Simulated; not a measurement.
# HfN: the γ surface of a lattice plane, part 2 of 3

A grid of calculations on HfN (P6_3/mmc, No. 194; 8 atoms in the cell), to see where the energy is lowest and how it rises around there.

DFT PBEsol, scalar-relativistic, plane waves, PAW. Earlier steps stand in the parts before.

## 4. Reference run: the relaxed cell repeated 2 times

Input file input.yaml:

```yaml
crystal:
  lattice:
    - [-3.1273463818, 0.0, 0.0]
    - [-1.5636731909, -2.7083614131, 0.0]
    - [0.0, 0.0, 10.7699112705]
  atoms:
    - { symbol: Hf, position: [0.6666666667, 0.6666666667, 0.375] }
    - { symbol: Hf, position: [0.6666666667, 0.6666666667, 0.875] }
    - { symbol: Hf, position: [0.3333333333, 0.3333333333, 0.125] }
    - { symbol: Hf, position: [0.3333333333, 0.3333333333, 0.625] }
    - { symbol: "N", position: [0.0, 1.0, 0.5] }
    - { symbol: "N", position: [0.0, 1.0, 0.0] }
    - { symbol: "N", position: [0.0, 1.0, 0.25] }
    - { symbol: "N", position: [0.0, 1.0, 0.75] }
basis:
  ecutwfc: 280.0
kpoints:
  mp_grid: { grid: [14, 14, 4] }
hamiltonian:
  xc: pbesol
scf:
  occupations: { method: gaussian, width: 0.15 }
output:
  forces: true
  stress: true
  eigenvalues: true
```

Launch:

```sh
dft run input.yaml --threads 4 --pin off --max-ram 8192MiB --backend cpu --events-out ev --progress --plain --runs-dir out
```

The program printed, cut to the lines that bear on the results:

```text
[...]
SCF converged after 8 iterations
Free energy (F): -63917.902025 eV
[...]
E sigma→0 (E₀):  -63917.895710 eV
Entropy (-TS):   -0.012631 eV (-1.579 meV/atom)
Fermi energy:    23.479229 eV
[...]
--- Forces (eV/Å), atoms counted from 1 ---
  atom   1  Hf    -0.00000000     0.00000000     0.00000000
  atom   2  Hf    -0.00000000     0.00000000     0.00000000
  atom   3  Hf     0.00000000    -0.00000000    -0.00000000
[...]
  atom   5  N      0.00000000     0.00000000     0.00000000
  atom   6  N      0.00000000     0.00000000     0.00000000
  atom   7  N     -0.00000000    -0.00000000    -0.00000000
  atom   8  N     -0.00000000    -0.00000000    -0.00000000
[...]
--- Stress (GPa, compression-positive) ---
        0.047580      -0.000000       0.000000
        0.000000       0.047580       0.000000
        0.000000       0.000000      -0.170323
  P = ⅓ Tr σ = -0.0251 GPa (-0.251 kbar)
--- Band table (eV; the first three rows and the last of 72) ---
[...]
```

Run time: 4.1 s. Hardware: 4 threads of Arm Neoverse V2, shared host; peak memory 0.54 GiB.

## 5. The grid

Gamma surface: rigid slide across a plane, one fault a cell; the plane is (0 0 1) of the conventional cell, and the faces at the cut hold N and Hf.

- slide along a1: 12 values from 0.000 to 0.917, periodic
- slide along a2: 12 values from 0.000 to 0.917, periodic

Nothing else is relaxed (rigid halves, spacing across the cut fixed). Energies count from the perfect crystal.

The two vectors of the plane (Å): (-3.127, 0.000, 0.000); (-1.564, -2.708, 0.000).

Of the runs on the grid, 8 are shown in the steps below; the others differ only in the two coordinates.

## 6. Grid point (4/12, 4/12) of the map's two axes

Input file input.yaml:

```yaml
crystal:
  lattice:
    - [-3.1273463818, 0.0, 0.0]
    - [-1.5636731909, -2.7083614131, 0.0]
    - [-1.5636731909, -0.9027871377, 10.7699112705]
  atoms:
    - { symbol: Hf, position: [0.5625, 0.5625, 0.3125] }
    - { symbol: Hf, position: [0.3958333333, 0.3958333333, 0.8125] }
    - { symbol: Hf, position: [0.3125, 0.3125, 0.0625] }
    - { symbol: Hf, position: [0.1458333333, 0.1458333333, 0.5625] }
    - { symbol: "N", position: [-0.1458333333, 0.8541666667, 0.4375] }
    - { symbol: "N", position: [-0.3125, 0.6875, 0.9375] }
    - { symbol: "N", position: [-0.0625, 0.9375, 0.1875] }
    - { symbol: "N", position: [-0.2291666667, 0.7708333333, 0.6875] }
basis:
  ecutwfc: 280.0
kpoints:
  mp_grid: { grid: [14, 14, 4] }
hamiltonian:
  xc: pbesol
scf:
  occupations: { method: gaussian, width: 0.15 }
output:
  forces: true
  stress: true
  eigenvalues: true
```

Launch:

```sh
dft run input.yaml --threads 4 --pin off --max-ram 8192MiB --backend cpu --events-out ev --progress --plain --runs-dir out
```

The program printed, cut to the lines that bear on the results:

```text
Warning: basis.ecutwfc = 280 eV is below the records' recommended 420 eV, and the density's cutoff is lower with it unless basis.ecutrho_ratio is high enough to keep the records' density cutoff: compare with a run at a higher cutoff
Warning: crystal.symmetry: narrowed to the stabiliser of the k-point mesh — unitary ops 6 → 2; excluded 4 operations that carry a point of the 14×14×4 mesh (shift [0, 0, 0]) off the mesh (the run samples exactly the mesh kpoints.mp_grid names, as under crystal.symmetry.detect: false, and [...]
Warning: RAYON_NUM_THREADS=4 ignored (pool sized by the plan → 4); use --threads N
[...]
[... 1 set-up line as earlier in the session ...]
[...]
Fermi energy:    23.426919 eV
[...]
--- Forces (eV/Å), atoms counted from 1 ---
  atom   1  Hf    -0.00202624    -0.00116985    -0.48789684
  atom   2  Hf    -0.00055053    -0.00031785    -2.97070608
  atom   3  Hf     0.00040061     0.00023129     3.25706121
  atom   4  Hf     0.00000390     0.00000225     0.56397542
  atom   5  N     -0.00039636    -0.00022884     0.03011423
  atom   6  N      0.00076118     0.00043947     0.63374814
  atom   7  N      0.00038314     0.00022121    -0.79273297
  atom   8  N      0.00142461     0.00082250    -0.23357842
[...]
--- Stress (GPa, compression-positive) ---
       -0.339502      -0.008143       0.002853
       -0.008143      -0.330099       0.001647
        0.002853       0.001647       9.932305
  P = ⅓ Tr σ = 3.0876 GPa (30.876 kbar)
--- Band table (eV; the first three rows and the last of 219) ---
[...]
```

Run time: 21 s. Hardware: 4 threads of Arm Neoverse V2, shared host; peak memory 0.89 GiB.

Energy on the map's scale: 1535 mJ/m².

## 7. The run at (4/12, 10/12) of the map's two axes

Input file input.yaml:

```yaml
crystal:
  lattice:
    - [-3.1273463818, 0.0, 0.0]
    - [-1.5636731909, -2.7083614131, 0.0]
    - [-2.3455097864, -2.2569678442, 10.7699112705]
  atoms:
    - { symbol: Hf, position: [0.5625, 0.40625, 0.3125] }
    - { symbol: Hf, position: [0.3958333333, -0.0104166667, 0.8125] }
    - { symbol: Hf, position: [0.3125, 0.28125, 0.0625] }
    - { symbol: Hf, position: [0.1458333333, -0.1354166667, 0.5625] }
    - { symbol: "N", position: [-0.1458333333, 0.6354166667, 0.4375] }
    - { symbol: "N", position: [-0.3125, 0.21875, 0.9375] }
    - { symbol: "N", position: [-0.0625, 0.84375, 0.1875] }
    - { symbol: "N", position: [-0.2291666667, 0.4270833333, 0.6875] }
basis:
  ecutwfc: 280.0
kpoints:
  mp_grid: { grid: [14, 14, 4] }
hamiltonian:
  xc: pbesol
scf:
  occupations: { method: gaussian, width: 0.15 }
output:
  forces: true
  stress: true
  eigenvalues: true
```

Launch:

```sh
dft run input.yaml --threads 4 --pin off --max-ram 8192MiB --backend cpu --events-out ev --progress --plain --runs-dir out
```

The program printed, cut to the lines that bear on the results:

```text
[...]
SCF converged after 10 iterations
Free energy (F): -63913.665118 eV
[...]
E sigma→0 (E₀):  -63913.656421 eV
Entropy (-TS):   -0.017394 eV (-2.174 meV/atom)
Fermi energy:    23.414204 eV
[...]
--- Forces (eV/Å), atoms counted from 1 ---
  atom   1  Hf    -0.14845150     0.08691741    -0.43705926
  atom   2  Hf    -0.12963797     0.07647353    -1.35290752
  atom   3  Hf     8.53578272    -4.93164423    16.25466620
[...]
  atom   5  N      0.18804805    -0.10889756     0.05249649
  atom   6  N     -9.44570800     5.45574472   -14.95831218
  atom   7  N      1.04963685    -0.60446464     0.12327766
  atom   8  N      0.08310509    -0.04843441    -0.11197066
[...]
--- Stress (GPa, compression-positive) ---
       15.160286      -4.646723      24.862749
       -4.646723       9.786186     -14.351653
       24.862750     -14.351653      39.260896
  P = ⅓ Tr σ = 21.4025 GPa (214.025 kbar)
--- Band table (eV; the first three rows and the last of 396) ---
[...]
```

Wall time 37 s (4 threads of Arm Neoverse V2, shared host); peak memory 1.3 GiB.

That is 8015 mJ/m² from the zero.

## 8. Grid point (6/12, 9/12) of the map's two axes

Input file input.yaml:

```yaml
crystal:
  lattice:
    - [-3.1273463818, 0.0, 0.0]
    - [-1.5636731909, -2.7083614131, 0.0]
    - [-2.7364280841, -2.0312710598, 10.7699112705]
  atoms:
    - { symbol: Hf, position: [0.5104166667, 0.4322916667, 0.3125] }
    - { symbol: Hf, position: [0.2604166667, 0.0572916667, 0.8125] }
    - { symbol: Hf, position: [0.3020833333, 0.2864583333, 0.0625] }
    - { symbol: Hf, position: [0.0520833333, -0.0885416667, 0.5625] }
    - { symbol: "N", position: [-0.21875, 0.671875, 0.4375] }
    - { symbol: "N", position: [-0.46875, 0.296875, 0.9375] }
    - { symbol: "N", position: [-0.09375, 0.859375, 0.1875] }
    - { symbol: "N", position: [-0.34375, 0.484375, 0.6875] }
basis:
  ecutwfc: 280.0
kpoints:
  mp_grid: { grid: [14, 14, 4] }
hamiltonian:
  xc: pbesol
scf:
  occupations: { method: gaussian, width: 0.15 }
output:
  forces: true
  stress: true
  eigenvalues: true
```

Launch:

```sh
dft run input.yaml --threads 4 --pin off --max-ram 8192MiB --backend cpu --events-out ev --progress --plain --runs-dir out
```

The program printed, cut to the lines that bear on the results:

```text
[...]
SCF converged after 12 iterations
Free energy (F): -63907.709882 eV
[...]
E sigma→0 (E₀):  -63907.698053 eV
Entropy (-TS):   -0.023657 eV (-2.957 meV/atom)
Fermi energy:    23.327203 eV
[...]
--- Forces (eV/Å), atoms counted from 1 ---
  atom   1  Hf     0.00365430    -0.00123001    -0.63478229
  atom   2  Hf    -0.13328713     0.07720475    -1.05699246
  atom   3  Hf    10.87053325    -6.27570880    43.48516327
[...]
  atom   5  N      0.06792713    -0.03880186     0.16330328
  atom   6  N    -11.61558244     6.70492952   -42.48774823
  atom   7  N      0.81869817    -0.47342212     0.45662056
  atom   8  N      0.01555157    -0.00889217    -0.15494712
[...]
--- Stress (GPa, compression-positive) ---
       13.483597      -2.787508      30.061449
       -2.787508      10.256911     -17.374275
       30.061449     -17.374275     104.983655
  P = ⅓ Tr σ = 42.9081 GPa (429.081 kbar)
--- Band table (eV; the first three rows and the last of 396) ---
[...]
```

It took 46 s on 4 threads of Arm Neoverse V2, shared host; peak memory 1.3 GiB.

On the map this point reads 19279 mJ/m².

## 9. Point (5/12, 8/12) of the map's two axes

Input file input.yaml:

```yaml
crystal:
  lattice:
    - [-3.1273463818, 0.0, 0.0]
    - [-1.5636731909, -2.7083614131, 0.0]
    - [-2.3455097864, -1.8055742754, 10.7699112705]
  atoms:
    - { symbol: Hf, position: [0.5364583333, 0.4583333333, 0.3125] }
    - { symbol: Hf, position: [0.328125, 0.125, 0.8125] }
    - { symbol: Hf, position: [0.3072916667, 0.2916666667, 0.0625] }
    - { symbol: Hf, position: [0.0989583333, -0.0416666667, 0.5625] }
    - { symbol: "N", position: [-0.1822916667, 0.7083333333, 0.4375] }
    - { symbol: "N", position: [-0.390625, 0.375, 0.9375] }
    - { symbol: "N", position: [-0.078125, 0.875, 0.1875] }
    - { symbol: "N", position: [-0.2864583333, 0.5416666667, 0.6875] }
basis:
  ecutwfc: 280.0
kpoints:
  mp_grid: { grid: [14, 14, 4] }
hamiltonian:
  xc: pbesol
scf:
  occupations: { method: gaussian, width: 0.15 }
output:
  forces: true
  stress: true
  eigenvalues: true
```

Launch:

```sh
dft run input.yaml --threads 4 --pin off --max-ram 8192MiB --backend cpu --events-out ev --progress --plain --runs-dir out
```

The program printed, cut to the lines that bear on the results:

```text
[...]
SCF converged after 11 iterations
Free energy (F): -63912.021847 eV
[...]
E sigma→0 (E₀):  -63912.010270 eV
Entropy (-TS):   -0.023154 eV (-2.894 meV/atom)
Fermi energy:    23.412437 eV
[...]
--- Forces (eV/Å), atoms counted from 1 ---
  atom   1  Hf     0.06046077     0.17436339    -0.48222196
  atom   2  Hf     0.19099118     0.42884501    -1.87989697
  atom   3  Hf    10.75963558    -0.89515185    22.75747179
[...]
  atom   5  N      0.01086951    -0.09902912     0.08457267
  atom   6  N    -12.24410663     0.34383443   -20.92036639
  atom   7  N      1.16196093    -0.00147685     0.10501859
  atom   8  N      0.01127280    -0.05657886    -0.05269022
[...]
--- Stress (GPa, compression-positive) ---
       19.904695       1.989958      31.126723
        1.989958       6.507756      -1.867279
       31.126723      -1.867279      55.711508
  P = ⅓ Tr σ = 27.3747 GPa (273.747 kbar)
--- Band table (eV; the first three rows and the last of 396) ---
[...]
```

Run time: 40 s. Hardware: 4 threads of Arm Neoverse V2, shared host; peak memory 1.3 GiB.

Energy on the map's scale: 11123 mJ/m².

## 10. The run at (7/12, 8/12) of the map's two axes

Input file input.yaml:

```yaml
crystal:
  lattice:
    - [-3.1273463818, 0.0, 0.0]
    - [-1.5636731909, -2.7083614131, 0.0]
    - [-2.8667341833, -1.8055742754, 10.7699112705]
  atoms:
    - { symbol: Hf, position: [0.484375, 0.4583333333, 0.3125] }
    - { symbol: Hf, position: [0.1927083333, 0.125, 0.8125] }
    - { symbol: Hf, position: [0.296875, 0.2916666667, 0.0625] }
    - { symbol: Hf, position: [0.0052083333, -0.0416666667, 0.5625] }
    - { symbol: "N", position: [-0.2552083333, 0.7083333333, 0.4375] }
    - { symbol: "N", position: [-0.546875, 0.375, 0.9375] }
    - { symbol: "N", position: [-0.109375, 0.875, 0.1875] }
    - { symbol: "N", position: [-0.4010416667, 0.5416666667, 0.6875] }
basis:
  ecutwfc: 280.0
kpoints:
  mp_grid: { grid: [14, 14, 4] }
hamiltonian:
  xc: pbesol
scf:
  occupations: { method: gaussian, width: 0.15 }
output:
  forces: true
  stress: true
  eigenvalues: true
```

Launch:

```sh
dft run input.yaml --threads 4 --pin off --max-ram 8192MiB --backend cpu --events-out ev --progress --plain --runs-dir out
```

The program printed, cut to the lines that bear on the results:

```text
Warning: basis.ecutwfc = 280 eV is below the records' recommended 420 eV, and the density's cutoff is lower with it unless basis.ecutrho_ratio is high enough to keep the records' density cutoff: compare with a run at a higher cutoff
Warning: RAYON_NUM_THREADS=4 ignored (pool sized by the plan → 4); use --threads N
[...]
[... 4 set-up lines as earlier in the session ...]
[...]
  atom   3  Hf     8.99133261    -0.14428162    54.99179337
  atom   4  Hf     0.03109647     0.02311705     0.05384101
  atom   5  N     -0.00006747    -0.02115933     0.14513239
  atom   6  N     -9.68634798     0.01819157   -54.22812723
  atom   7  N      0.57921274     0.00272280     0.43811819
  atom   8  N     -0.00712319    -0.00766719    -0.17727347
[...]
--- Stress (GPa, compression-positive) ---
       10.819307       1.206002      24.148588
        1.206002       6.606211      -0.476007
       24.148588      -0.476007     132.557571
  P = ⅓ Tr σ = 49.9944 GPa (499.944 kbar)
--- Band table (eV; the first three rows and the last of 396) ---
[...]
```

Run time: 51 s. Hardware: 4 threads of Arm Neoverse V2, shared host; peak memory 1.3 GiB.

That is 23609 mJ/m² from the zero.

## 11. Point (6/12, 7/12) of the map's two axes

Input file input.yaml:

```yaml
crystal:
  lattice:
    - [-3.1273463818, 0.0, 0.0]
    - [-1.5636731909, -2.7083614131, 0.0]
    - [-2.4758158856, -1.579877491, 10.7699112705]
  atoms:
    - { symbol: Hf, position: [0.5104166667, 0.484375, 0.3125] }
    - { symbol: Hf, position: [0.2604166667, 0.1927083333, 0.8125] }
    - { symbol: Hf, position: [0.3020833333, 0.296875, 0.0625] }
    - { symbol: Hf, position: [0.0520833333, 0.0052083333, 0.5625] }
    - { symbol: "N", position: [-0.21875, 0.7447916667, 0.4375] }
    - { symbol: "N", position: [-0.46875, 0.453125, 0.9375] }
    - { symbol: "N", position: [-0.09375, 0.890625, 0.1875] }
    - { symbol: "N", position: [-0.34375, 0.5989583333, 0.6875] }
basis:
  ecutwfc: 280.0
kpoints:
  mp_grid: { grid: [14, 14, 4] }
hamiltonian:
  xc: pbesol
scf:
  occupations: { method: gaussian, width: 0.15 }
output:
  forces: true
  stress: true
  eigenvalues: true
```

Launch:

```sh
dft run input.yaml --threads 4 --pin off --max-ram 8192MiB --backend cpu --events-out ev --progress --plain --runs-dir out
```

The program printed, cut to the lines that bear on the results:

```text
[...]
SCF converged after 11 iterations
Free energy (F): -63910.744766 eV
[...]
E sigma→0 (E₀):  -63910.734241 eV
Entropy (-TS):   -0.021051 eV (-2.631 meV/atom)
Fermi energy:    23.426835 eV
[...]
--- Forces (eV/Å), atoms counted from 1 ---
  atom   1  Hf     0.14408482     0.13112616    -0.43838870
  atom   2  Hf     0.37174245     0.35836602    -2.01835235
  atom   3  Hf    10.83938636     3.33874783    28.33778814
[...]
  atom   5  N     -0.09531653    -0.08672041     0.11480090
  atom   6  N    -12.47069430    -4.20198462   -26.34025953
  atom   7  N      1.08485992     0.38337039     0.09680527
  atom   8  N     -0.03786398    -0.04152095    -0.03387858
[...]
--- Stress (GPa, compression-positive) ---
       19.316446       6.726051      30.844607
        6.726051       6.972972       9.741298
       30.844607       9.741298      69.440199
  P = ⅓ Tr σ = 31.9099 GPa (319.099 kbar)
--- Band table (eV; the first three rows and the last of 396) ---
[...]
```

Run time: 46 s. Hardware: 4 threads of Arm Neoverse V2, shared host; peak memory 1.3 GiB.

On the map this point reads 13539 mJ/m².

## 12. The run at (3/12, 10/12) of the map's two axes

Input file input.yaml:

```yaml
crystal:
  lattice:
    - [-3.1273463818, 0.0, 0.0]
    - [-1.5636731909, -2.7083614131, 0.0]
    - [-2.0848975879, -2.2569678442, 10.7699112705]
  atoms:
    - { symbol: Hf, position: [0.5885416667, 0.40625, 0.3125] }
    - { symbol: Hf, position: [0.4635416667, -0.0104166667, 0.8125] }
    - { symbol: Hf, position: [0.3177083333, 0.28125, 0.0625] }
    - { symbol: Hf, position: [0.1927083333, -0.1354166667, 0.5625] }
    - { symbol: "N", position: [-0.109375, 0.6354166667, 0.4375] }
    - { symbol: "N", position: [-0.234375, 0.21875, 0.9375] }
    - { symbol: "N", position: [-0.046875, 0.84375, 0.1875] }
    - { symbol: "N", position: [-0.171875, 0.4270833333, 0.6875] }
basis:
  ecutwfc: 280.0
kpoints:
  mp_grid: { grid: [14, 14, 4] }
hamiltonian:
  xc: pbesol
scf:
  occupations: { method: gaussian, width: 0.15 }
output:
  forces: true
  stress: true
  eigenvalues: true
```

Launch:

```sh
dft run input.yaml --threads 4 --pin off --max-ram 8192MiB --backend cpu --events-out ev --progress --plain --runs-dir out
```

The program printed, cut to the lines that bear on the results:

```text
Warning: basis.ecutwfc = 280 eV is below the records' recommended 420 eV, and the density's cutoff is lower with it unless basis.ecutrho_ratio is high enough to keep the records' density cutoff: compare with a run at a higher cutoff
Warning: RAYON_NUM_THREADS=4 ignored (pool sized by the plan → 4); use --threads N
[...]
[... 4 set-up lines as earlier in the session ...]
[...]
  atom   3  Hf     5.82790382    -3.12761940     8.03281177
  atom   4  Hf    -0.13174611     0.07986915     0.33701578
  atom   5  N      0.17395798    -0.11018727    -0.00386355
  atom   6  N     -6.69219409     3.28911831    -7.01195109
  atom   7  N      0.83301448    -0.32795392    -0.00293635
  atom   8  N      0.09325665    -0.06835442    -0.11740979
[...]
--- Stress (GPa, compression-positive) ---
       11.078027      -3.036045      17.097788
       -3.036045       6.414651      -8.260594
       17.097788      -8.260595      19.670559
  P = ⅓ Tr σ = 12.3877 GPa (123.877 kbar)
--- Band table (eV; the first three rows and the last of 396) ---
[...]
```

Run time: 42 s. Hardware: 4 threads of Arm Neoverse V2, shared host; peak memory 1.3 GiB.

That is 4000 mJ/m² from the zero.

## 13. Point (7/12, 7/12) of the map's two axes

Input file input.yaml:

```yaml
crystal:
  lattice:
    - [-3.1273463818, 0.0, 0.0]
    - [-1.5636731909, -2.7083614131, 0.0]
    - [-2.7364280841, -1.579877491, 10.7699112705]
  atoms:
    - { symbol: Hf, position: [0.484375, 0.484375, 0.3125] }
    - { symbol: Hf, position: [0.1927083333, 0.1927083333, 0.8125] }
    - { symbol: Hf, position: [0.296875, 0.296875, 0.0625] }
    - { symbol: Hf, position: [0.0052083333, 0.0052083333, 0.5625] }
    - { symbol: "N", position: [-0.2552083333, 0.7447916667, 0.4375] }
    - { symbol: "N", position: [-0.546875, 0.453125, 0.9375] }
    - { symbol: "N", position: [-0.109375, 0.890625, 0.1875] }
    - { symbol: "N", position: [-0.4010416667, 0.5989583333, 0.6875] }
basis:
  ecutwfc: 280.0
kpoints:
  mp_grid: { grid: [14, 14, 4] }
hamiltonian:
  xc: pbesol
scf:
  occupations: { method: gaussian, width: 0.15 }
output:
  forces: true
  stress: true
  eigenvalues: true
```

Launch:

```sh
dft run input.yaml --threads 4 --pin off --max-ram 8192MiB --backend cpu --events-out ev --progress --plain --runs-dir out
```

The program printed, cut to the lines that bear on the results:

```text
Warning: basis.ecutwfc = 280 eV is below the records' recommended 420 eV, and the density's cutoff is lower with it unless basis.ecutrho_ratio is high enough to keep the records' density cutoff: compare with a run at a higher cutoff
Warning: RAYON_NUM_THREADS=4 ignored (pool sized by the plan → 4); use --threads N
[...]
[... 4 set-up lines as earlier in the session ...]
[...]
  atom   3  Hf    10.26887945     5.92874032    43.74923733
  atom   4  Hf     0.11472029     0.06623379     0.16341829
  atom   5  N     -0.05824217    -0.03362613     0.15354568
  atom   6  N    -11.49126615    -6.63448561   -42.55224234
  atom   7  N      0.79782202     0.46062276     0.40741311
  atom   8  N     -0.03352305    -0.01935454    -0.11375507
[...]
--- Stress (GPa, compression-positive) ---
       15.115902       5.995863      28.099449
        5.995863       8.192476      16.223225
       28.099450      16.223225     106.158439
  P = ⅓ Tr σ = 43.1556 GPa (431.556 kbar)
--- Band table (eV; the first three rows and the last of 219) ---
[...]
```

Run time: 28 s. Hardware: 4 threads of Arm Neoverse V2, shared host; peak memory 0.9 GiB.

On the map this point reads 19471 mJ/m².

(Part 2 of 3 ends here.)
